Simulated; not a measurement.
# C₃H₁₁GaS: trial inputs and their diagnosis

3 inputs were typed for C₃H₁₁GaS. Each is run as it stands; the log then has to tell whether the result can be used.

Program: an electronic-structure code, Gaussian basis. Level of theory: the settings change from run to run. These are calculated values, not measurements.

## (1) The relaxed structure

The structure was relaxed beforehand with PBE0-D4 in a triple-zeta def2 set.

SMILES `[CH3][Ga-]([CH3])([CH3])[SH2+]`, 16 atoms, charge 0, spin multiplicity 1.

Atoms are counted from 1 here; the program's logs count them from 0.

Bond lengths: C1–Ga2 1.990 Å, C1–H6 1.095 Å, C1–H7 1.093 Å, C1–H8 1.093 Å, Ga2–C3 1.987 Å, Ga2–C4 1.987 Å, Ga2–S5 2.701 Å, C3–H9 1.093 Å, C3–H10 1.093 Å, C3–H11 1.095 Å, C4–H12 1.093 Å, C4–H13 1.095 Å, C4–H14 1.093 Å, S5–H15 1.343 Å, S5–H16 1.343 Å. Angles: Ga2–C1–H6 109.6°, Ga2–C1–H7 112.2°, Ga2–C1–H8 112.2°, H6–C1–H7 107.0°, H6–C1–H8 107.0°, H7–C1–H8 108.5°, C1–Ga2–C3 118.8°, C1–Ga2–C4 118.8°, C1–Ga2–S5 97.0°, C3–Ga2–C4 119.3°, C3–Ga2–S5 95.5°, C4–Ga2–S5 95.4°, Ga2–C3–H9 112.3°, Ga2–C3–H10 112.1°, Ga2–C3–H11 109.5°, H9–C3–H10 108.5°, H9–C3–H11 107.1°, H10–C3–H11 107.2° and more.

Geometry (Å):

```xyz
16
charge 0, multiplicity 1
C    -0.5331    1.2893   -1.3541
Ga    0.2294   -0.1547   -0.2176
C     2.0047    0.1312    0.6278
C    -0.4545   -2.0074   -0.4389
S    -1.2077    0.3851    2.0049
H    -0.0732    1.2564   -2.3471
H    -0.3392    2.2841   -0.9443
H    -1.6112    1.1777   -1.4967
H     2.1374    1.1584    0.9769
H     2.1723   -0.5450    1.4695
H     2.7936   -0.0629   -0.1058
H    -0.2363   -2.6317    0.4309
H     0.0291   -2.4750   -1.3024
H    -1.5319   -2.0327   -0.6220
H    -1.0098    1.7133    1.9819
H    -2.3925    0.4911    1.3813
```

## (2) Attempt 1

File in.yaml:

```yaml
crystal:
  periodic: [false, false, false]
  atoms:
    - {symbol: C, position_ang: [-0.533103, 1.289317, -1.354131]}
    - {symbol: Ga, position_ang: [0.229429, -0.154738, -0.217622]}
    - {symbol: C, position_ang: [2.004686, 0.131222, 0.627785]}
    - {symbol: C, position_ang: [-0.454541, -2.007355, -0.438876]}
    - {symbol: S, position_ang: [-1.207730, 0.385110, 2.004866]}
    - {symbol: H, position_ang: [-0.073223, 1.256399, -2.347101]}
    - {symbol: H, position_ang: [-0.339213, 2.284094, -0.944277]}
    - {symbol: H, position_ang: [-1.611237, 1.177673, -1.496737]}
    - {symbol: H, position_ang: [2.137355, 1.158450, 0.976944]}
    - {symbol: H, position_ang: [2.172314, -0.545034, 1.469451]}
    - {symbol: H, position_ang: [2.793614, -0.062909, -0.105818]}
    - {symbol: H, position_ang: [-0.236295, -2.631693, 0.430935]}
    - {symbol: H, position_ang: [0.029105, -2.474980, -1.302391]}
    - {symbol: H, position_ang: [-1.531866, -2.032743, -0.621975]}
    - {symbol: H, position_ang: [-1.009775, 1.713315, 1.981870]}
    - {symbol: H, position_ang: [-2.392520, 0.491072, 1.381276]}
basis:
  gaussian: {orbitals: pcseg-2}
hamiltonian: {xc: {name: PBE0}, dispersion: d4}
```

On the command line:

```
dft run in.yaml --threads 4 --pin off --events-out ev --progress --plain --max-ram 11315MiB
```

Log:

```text
Functional definition: PBE0
  name "PBE0"
  cite "Adamo & Barone, J. Chem. Phys. 110, 6158 (1999) doi:10.1063/1.478522"
  cite "Perdew, Burke & Ernzerhof, Phys. Rev. Lett. 77, 3865 (1996) doi:10.1103/PhysRevLett.77.3865"
  parent pbe
  parameter a = 0.25
  parameter kappa = 0.804
  parameter beta = 0.06672455060314922
  exchange = (1 - a)*pbe_x(kappa = kappa, mu = beta*pi^2/3) + a*exact_x
  correlation = pbe_c(beta = beta)
1735 factors; their error is unknown
mean field evaluation 1: about -66474.0908 eV, gradient 9.0e1 eV
mean field evaluation 2: about -66466.8933 eV, gradient 9.7e1 eV
mean field evaluation 4: about -66492.0834 eV, gradient 2.6e0 eV
mean field evaluation 8: about -66492.0985 eV, gradient 2.4e-2 eV
mean field evaluation 16: about -66492.4182 eV, gradient 6.1e-5 eV
mean field -66492.41818572 eV, -2443.5512981455 hartree, gradient 6.1e-5 eV, S^2 0.000000; 0 other end points of the search recorded, 0 dependent functions left out
reference -66492.41823277 eV, -2443.5512998743 hartree; 38, 38 occupied and 283, 283 virtual orbitals, 1735 factors
Total energy: -66492.73413404 eV, -2443.5629090320 hartree
```

Wall time 3.6 s (4 threads of Intel Xeon Platinum 8488C, shared host); peak memory 0.85 GiB.

The program accepted this input and the run converged.

## (3) Attempt 2

File in.yaml:

```yaml
crystal:
  periodic: [false, false, false]
  atoms:
    - {symbol: C, position_ang: [-0.666378, 1.611647, -1.692664]}
    - {symbol: Ga, position_ang: [0.286786, -0.193422, -0.272028]}
    - {symbol: C, position_ang: [2.505857, 0.164028, 0.784731]}
    - {symbol: C, position_ang: [-0.568177, -2.509194, -0.548595]}
    - {symbol: S, position_ang: [-1.509663, 0.481388, 2.506082]}
    - {symbol: H, position_ang: [-0.091528, 1.570498, -2.933876]}
    - {symbol: H, position_ang: [-0.424017, 2.855118, -1.180347]}
    - {symbol: H, position_ang: [-2.014046, 1.472091, -1.870921]}
    - {symbol: H, position_ang: [2.671694, 1.448063, 1.221180]}
    - {symbol: H, position_ang: [2.715393, -0.681292, 1.836814]}
    - {symbol: H, position_ang: [3.492018, -0.078637, -0.132273]}
    - {symbol: H, position_ang: [-0.295369, -3.289617, 0.538668]}
    - {symbol: H, position_ang: [0.036381, -3.093725, -1.627988]}
    - {symbol: H, position_ang: [-1.914832, -2.540929, -0.777469]}
    - {symbol: H, position_ang: [-1.262219, 2.141643, 2.477337]}
    - {symbol: H, position_ang: [-2.990650, 0.613840, 1.726595]}
basis:
  gaussian: {orbitals: x2c-TZVPPall}
hamiltonian: {xc: {name: B2PLYP}}
accuracy: high
smearing: {width: 0.1}
output: {forces: true}
```

Launched as before.

Log:

```text
Error: YAML parse error: error: line 24 column 1: unknown field `smearing`, expected one of crystal, accuracy, basis, kpoints, hamiltonian, magnetization, projection, total_charge, correlation, batch, efield, external_charges, scf, relax, neb, saddle, md, ramp, phonons, dielectric, real_time, elastic, magnetic_configurations, gw, evaluate, workflow, output, checkpoint, execution
  --> <input>:24:1
   |
22 | hamiltonian: {xc: {name: B2PLYP}}
23 | accuracy: high
24 | smearing: {width: 0.1}
   | ^ unknown field `smearing`, expected one of crystal, accuracy, basis, kpoints, hamiltonian, magnetization, projection, total_charge, correlation, batch, efield, external_charges, scf, relax, neb, saddle, md, ramp, phonons, dielectric, real_time, elastic, magnetic_configurations, gw, evaluate, workflow, output, checkpoint, execution
25 | output: {forces: true}
   |
```

It took 0.05 s on 4 threads of Intel Xeon Platinum 8488C, shared host.

**Diagnosis.** Refused before any calculation. The input holds a key that doesn't belong there. Its coordinates are also moved off the relaxed structure (shortest distance 1.37 Å, against 1.09 Å), and have to be restored too. To mend it, remove the key, or spell it as the input reference has it.

## (4) Attempt 3

File in.yaml:

```yaml
crystal:
  periodic: [false, false, false]
  atoms:
    - {symbol: C, position_ang: [-0.491949, 1.286554, -1.297633]}
    - {symbol: Ga, position_ang: [0.211270, -0.147603, -0.252559]}
    - {symbol: C, position_ang: [2.008476, 0.112817, 0.651861]}
    - {symbol: C, position_ang: [-0.428709, -2.003309, -0.488507]}
    - {symbol: S, position_ang: [-1.180388, 0.400270, 1.973428]}
    - {symbol: H, position_ang: [-0.137380, 1.324759, -2.386009]}
    - {symbol: H, position_ang: [-0.360733, 2.297919, -0.976619]}
    - {symbol: H, position_ang: [-1.628899, 1.174563, -1.457720]}
    - {symbol: H, position_ang: [2.122885, 1.187802, 0.976960]}
    - {symbol: H, position_ang: [2.196208, -0.584522, 1.474563]}
    - {symbol: H, position_ang: [2.784568, -0.035530, -0.098394]}
    - {symbol: H, position_ang: [-0.242526, -2.636754, 0.435833]}
    - {symbol: H, position_ang: [0.089730, -2.513060, -1.252739]}
    - {symbol: H, position_ang: [-1.594251, -2.016524, -0.595412]}
    - {symbol: H, position_ang: [-1.031264, 1.703415, 2.003909]}
    - {symbol: H, position_ang: [-2.399865, 0.537529, 1.365718]}
basis:
  gaussian: {orbitals: "6-311G**"}
hamiltonian: {xc: {name: PBE0-DH}}
output: {forces: true}
```

The command is unchanged.

Log:

```text
Error: <dir> can't be read: No such file or directory (os error 2)
```

Wall time 0.05 s (4 threads of Intel Xeon Platinum 8488C, shared host).

What is wrong: The run ended at the input check. Its message: «<dir> can't be read: No such file or directory (os error 2)» No basis of that name is known. What to do: choose a basis that the program's library holds for every element. Its coordinates are also moved off the relaxed structure.

## (5) How the tries ended

```
attempt                level      ended                                            cause    time
      1         PBE0/pcseg-2  converged                                                    3.6 s
      2  B2PLYP/x2c-TZVPPall    refused  the input holds a key that doesn't belong there  0.05 s
      3     PBE0-DH/6-311G**    refused                   no basis of that name is known  0.05 s
```

In words: 1 converged, 2 refused. A refusal costs next to no computing time.
